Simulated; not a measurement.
# Ir: stress in a strained cell

Aim: deform Ir (zz strain of +1 %) and compute stress, forces and field gradients with LAPW, PAW and all-electron datasets made for the crystal.

Program: an electronic-structure code. Level of theory: DFT PBEsol, scalar-relativistic. These are calculated values, not measurements.

## (1) The starting structure

The structure is cubic, space group Fm-3m (No. 225). The conventional cell has a = 3.839 Å, b = 3.839 Å, c = 3.839 Å, α = 90.00°, β = 90.00°, γ = 90.00°. Ir (site symmetry m-3m) has 12 Ir at 2.71 Å as nearest neighbours.

As a file:

```
Ir
1.0
     0.00000    1.91970    1.91970
     1.91970    0.00000    1.91970
     1.91970    1.91970    0.00000
Ir
1
Direct
  0.00000 0.00000 0.00000
```

## (2) After the deformation

Space group Fm-3m before, I4/mmm after.

## (3) LAPW, all electrons

The input, input.yaml:

```yaml
crystal:
  lattice:
    - [0.0, 1.9197, 1.938897]
    - [1.9197, 0.0, 1.938897]
    - [1.9197, 1.9197, 0.0]
  atoms:
    - { symbol: Ir, position: [0.0, 0.0, 0.0] }
kpoints:
  mp_grid: { grid: [15, 15, 15] }
  band_path:
    path:
      - [0.0, 0.0, 0.0]
      - [0.0, 0.5, 0.5]
      - [0.25, 0.75, 0.5]
      - [0.0, 0.5, 0.0]
      - [0.0, 0.0, 0.0]
      - [0.5, 0.5, 0.0]
      - [0.3725370062, 0.6274629938, 0.0]
      - [-0.3725370062, 0.3725370062, 0.0]
      - [0.0, 0.0, 0.0]
    npoints: 5
scf:
  occupations: { method: fermi_dirac, width: 0.05 }
hamiltonian:
  xc: pbesol
  pseudopotentials: { kind: all_electron, lapw: { basis_error: 0.0005 } }
output:
  forces: true
  stress: true
  eigenvalues: true
```

Run with:

```console
$ dft run input.yaml --threads 1 --pin off --max-ram 3072MiB --backend cpu --events-out ev --progress --plain --runs-dir out
```

The log of the run, shortened:

```text
LAPW: plane waves up to 8.939 Å⁻¹, error target 5.0e-4 eV per atom; small_component_spin mean_spin; Ir in spheres of 1.357 Å, 41 of its electrons in bands, Dirac shells []
[...]
Pseudopotentials: kind: all_electron
Pseudopotential: Ir, LAPW, valence charge 41, Koelling and Harmon's equation, gaussian nucleus
Functional definition: PBEsol
[...]
Crystal: 1 atoms, lattice volume = 14.291 Å³
Basis set: ecut = 304.44671910126976 eV, 169 PW (Γ), exchange–correlation at level 2
Bands: 25, of which v1, the nominal top of the filled ones, is band 21 counted from 1 (20 counted from 0)
Symmetry: 16 space group operations
Space group: I4/mmm (ITA 139), of the structure as read, at distance tolerance 2.4e-5 Å
k-points: 288 of 3375
[...]
SCF iter   1: F=—  HF=-484889.819245 eV  |F-HF|=—  |Δ(HF+E_count)|=         —  Δρ=1.85e-2  dr2=1.99e-2  ethr=4.80e-5  ⟨swp⟩=3.2  Hψ=46764  notcnv=0
[...]
the basis was enlarged: its passes take 1022.2 KiB over the memory plan, 1 of 1 planned eigensolver slots
[...]
SCF iter   8: F=-484889.729760 eV  HF=-484889.729760 eV  |F-HF|=9.78e-9  |Δ(HF+E_count)|=   5.58e-8  Δρ=1.14e-5  dr2=1.60e-8  ethr=7.53e-10  ⟨swp⟩=2.0  Hψ=20871  notcnv=0
[...]
NSCF: frozen V_eff on 41 k-points
SCF converged after 8 iterations
Free energy (F): -484889.729760 eV
[...]
E sigma→0 (E₀):  -484889.725704 eV
Entropy (-TS):   -0.008112 eV (-8.112 meV/atom)
Fermi energy:    31.492785 eV
[...]
--- Forces (eV/Å), atoms counted from 1 ---
  atom   1  Ir    -0.00000000    -0.00000000    -0.00000000
[...]
--- Stress (GPa, compression-positive) ---
       -5.144339       0.000000      -0.000000
        0.000000      -5.144339      -0.000000
       -0.000000      -0.000000      -8.964965
  P = ⅓ Tr σ = -6.4179 GPa (-64.179 kbar)
--- Band table (eV; the first three rows and the last of 288) ---
  k-point 0: bands = ["-253.8971", "-253.8971", "-253.8965", "-253.8566", "-253.8543", "-61.4337", "-25.8004", "-25.7601", "-25.7601", "-25.7595", "-25.7451", "-25.7432", "-25.7432", "-17.8944", "-17.8848", "-17.8848", "20.3732", "27.5134", "27.6427", "27.6427", "30.1847", "30.3576", [...]
[...]
```

Run time: 44 s. Hardware: 1 thread of Arm Neoverse V1, shared host; peak memory 0.56 GiB.

Result: pressure -6.42 GPa; no gap.

## (4) Frozen-core PAW

The input, input.yaml:

```yaml
crystal:
  lattice:
    - [0.0, 1.9197, 1.938897]
    - [1.9197, 0.0, 1.938897]
    - [1.9197, 1.9197, 0.0]
  atoms:
    - { symbol: Ir, position: [0.0, 0.0, 0.0] }
kpoints:
  mp_grid: { grid: [15, 15, 15] }
scf:
  occupations: { method: fermi_dirac, width: 0.05 }
hamiltonian:
  xc: pbesol
  pseudopotentials: { kind: paw }
output:
  forces: true
  stress: true
  eigenvalues: true
  efg: { contact_densities: true }
```

Run with:

```console
$ dft run input.yaml --threads 1 --pin off --max-ram 3072MiB --backend cpu --events-out ev --progress --plain --runs-dir out
```

The log of the run, shortened:

```text
Ir: output.efg is read without spin–orbit coupling, which moves field gradients at and beside such atoms by some per cent and up to a factor of two; PAW files take it under magnetization.noncollinear and magnetization.spin_orbit
[...]
Pseudopotentials: kind: paw
Pseudopotential: Ir, paw, valence charge 17, recommended cutoff 420 eV (normal)
[... 1 set-up line as earlier in the session ...]
[...]
Crystal: 1 atoms, lattice volume = 14.291 Å³
Basis set: ecut = 420 eV, 283 PW (Γ), exchange–correlation on 40×40×40 points (8 copies of the dense FFT grid, shifted against one another)
Bands: 13, of which v1, the nominal top of the filled ones, is band 9 counted from 1 (8 counted from 0)
[... 2 set-up lines as earlier in the session ...]
k-points: 288 of 3375
[...]
SCF converged after 6 iterations
Free energy (F): -11799.038316 eV
[...]
E sigma→0 (E₀):  -11799.034261 eV
Entropy (-TS):   -0.008111 eV (-8.111 meV/atom)
Fermi energy:    25.378381 eV
[...]
--- Forces (eV/Å), atoms counted from 1 ---
  atom   1  Ir     0.00000000    -0.00000000     0.00000000
[...]
--- Stress (GPa, compression-positive) ---
       -5.109960       0.000000      -0.000000
        0.000000      -5.109960      -0.000000
       -0.000000      -0.000000      -8.932467
  P = ⅓ Tr σ = -6.3841 GPa (-63.841 kbar)
--- PAW observables at the nuclei: V_zz in 10²¹ V/m², potentials from the cell's mean, atoms counted from 1 ---
  atom   1  Ir V_zz =    +0.759360   η = 0.0000   by run symmetry: allowed
            electrostatic potential = -15797.828444 V   contact ρ = 11152096.294296 e/Å³
--- Band table (eV; the first three rows and the last of 288) ---
  k-point 0: bands = ["-67.5435", "-24.0076", "-23.9978", "-23.9978", "14.2535", "21.3962", "21.5255", "21.5255", "24.0693", "24.2424", "38.9272", "44.1646", "44.4739"]
[...]
```

Wall time 4.5 s (1 thread of Arm Neoverse V1, shared host); peak memory 0.37 GiB.

Result: pressure -6.38 GPa; no gap; Vzz Ir 0.76 (η = 0.00) (10²¹ V/m²).

## (5) All-electron PAW on datasets made for the crystal

input.yaml, as its differences from that of step 4:

```diff
@@ -13,3 +13,3 @@
   xc: pbesol
-  pseudopotentials: { kind: paw }
+  pseudopotentials: { kind: all_electron, datasets: crystal }
 output:
```

Run with:

```console
$ dft run input.yaml --threads 1 --pin off --max-ram 3072MiB --backend cpu --events-out ev --progress --plain --runs-dir out
```

The log of the run, shortened:

```text
[...]
Ir: output.efg is read without spin–orbit coupling, which moves field gradients at and beside such atoms by some per cent and up to a factor of two; PAW files take it under magnetization.noncollinear and magnetization.spin_orbit
[...]
[... 1 set-up line as earlier in the session ...]
Pseudopotential: Ir, paw, valence charge 17, recommended cutoff 300 eV (normal), Koelling and Harmon's equation, gaussian nucleus
[... 1 set-up line as earlier in the session ...]
[...]
Crystal: 1 atoms, lattice volume = 14.291 Å³
Basis set: ecut = 300 eV, 169 PW (Γ), exchange–correlation on 32×32×32 points (8 copies of the dense FFT grid, shifted against one another)
Bands: 13, of which v1, the nominal top of the filled ones, is band 9 counted from 1 (8 counted from 0)
[... 2 set-up lines as earlier in the session ...]
k-points: 288 of 3375
[...]
In the spheres:  the bands' charges fall short by 3.1e-7 e at most (sound up to 1e-3)
Fermi energy:    31.492770 eV
[...]
  The terms above E_closure are by the made datasets' own strengths, without shells solved beside the bands.
--- Forces (eV/Å), atoms counted from 1 ---
  atom   1  Ir     0.00000000    -0.00000000     0.00000000
[...]
--- Stress (GPa, compression-positive) ---
       -5.141825       0.000000      -0.000000
        0.000000      -5.141825      -0.000000
       -0.000000      -0.000000      -8.962102
  P = ⅓ Tr σ = -6.4153 GPa (-64.153 kbar)
--- PAW observables at the nuclei: V_zz in 10²¹ V/m², potentials from the cell's mean, atoms counted from 1 ---
  atom   1  Ir V_zz =    +0.756912   η = 0.0000   by run symmetry: allowed
            electrostatic potential = -15794.871465 V   contact ρ = 11145729.893246 e/Å³
--- Band table (eV; the first three rows and the last of 288) ---
  k-point 0: bands = ["-61.4337", "-17.8944", "-17.8848", "-17.8848", "20.3732", "27.5134", "27.6427", "27.6427", "30.1847", "30.3576", "45.0371"]
[...]
```

It took 16 s on 1 thread of Arm Neoverse V1, shared host; peak memory 0.48 GiB.

In short: pressure -6.42 GPa; no gap; Vzz Ir 0.76 (η = 0.00) (10²¹ V/m²).

## (6) Side by side

Stress (GPa, compression positive):

| method | xx | yy | zz | yz | xz | xy |
| --- | --- | --- | --- | --- | --- | --- |
| LAPW | -5.14 | -5.14 | -8.96 | 0.00 | 0.00 | 0.00 |
| PAW | -5.11 | -5.11 | -8.93 | 0.00 | 0.00 | 0.00 |
| crystal datasets | -5.14 | -5.14 | -8.96 | 0.00 | 0.00 | 0.00 |

| method | pressure (GPa) | Vzz Ir (10²¹ V/m²) | SCF cycles, all passes |
| --- | --- | --- | --- |
| LAPW | -6.42 | – | 8 |
| PAW | -6.38 | 0.76 | 6 |
| crystal datasets | -6.42 | 0.76 | 7 |

## (7) What came out

| quantity | value |
| --- | --- |
| pressure | LAPW -6.42, PAW -6.38, crystal datasets -6.42 GPa |
| largest shear or deviatoric stress (LAPW) | 2.55 GPa |

What this shows: The largest part of the stress beyond the pressure is 2.55 GPa in size, in the zz component. No run of the undeformed cell stands beside it, so the pressure holds what the given cell had before the change. PAW: stress within 0.03 GPa of LAPW. Crystal datasets: stress within 0.01 GPa of LAPW. Spin-orbit coupling is left out, though the cell holds Ir; in elements this heavy it can shift bands and gaps by tenths of an eV.
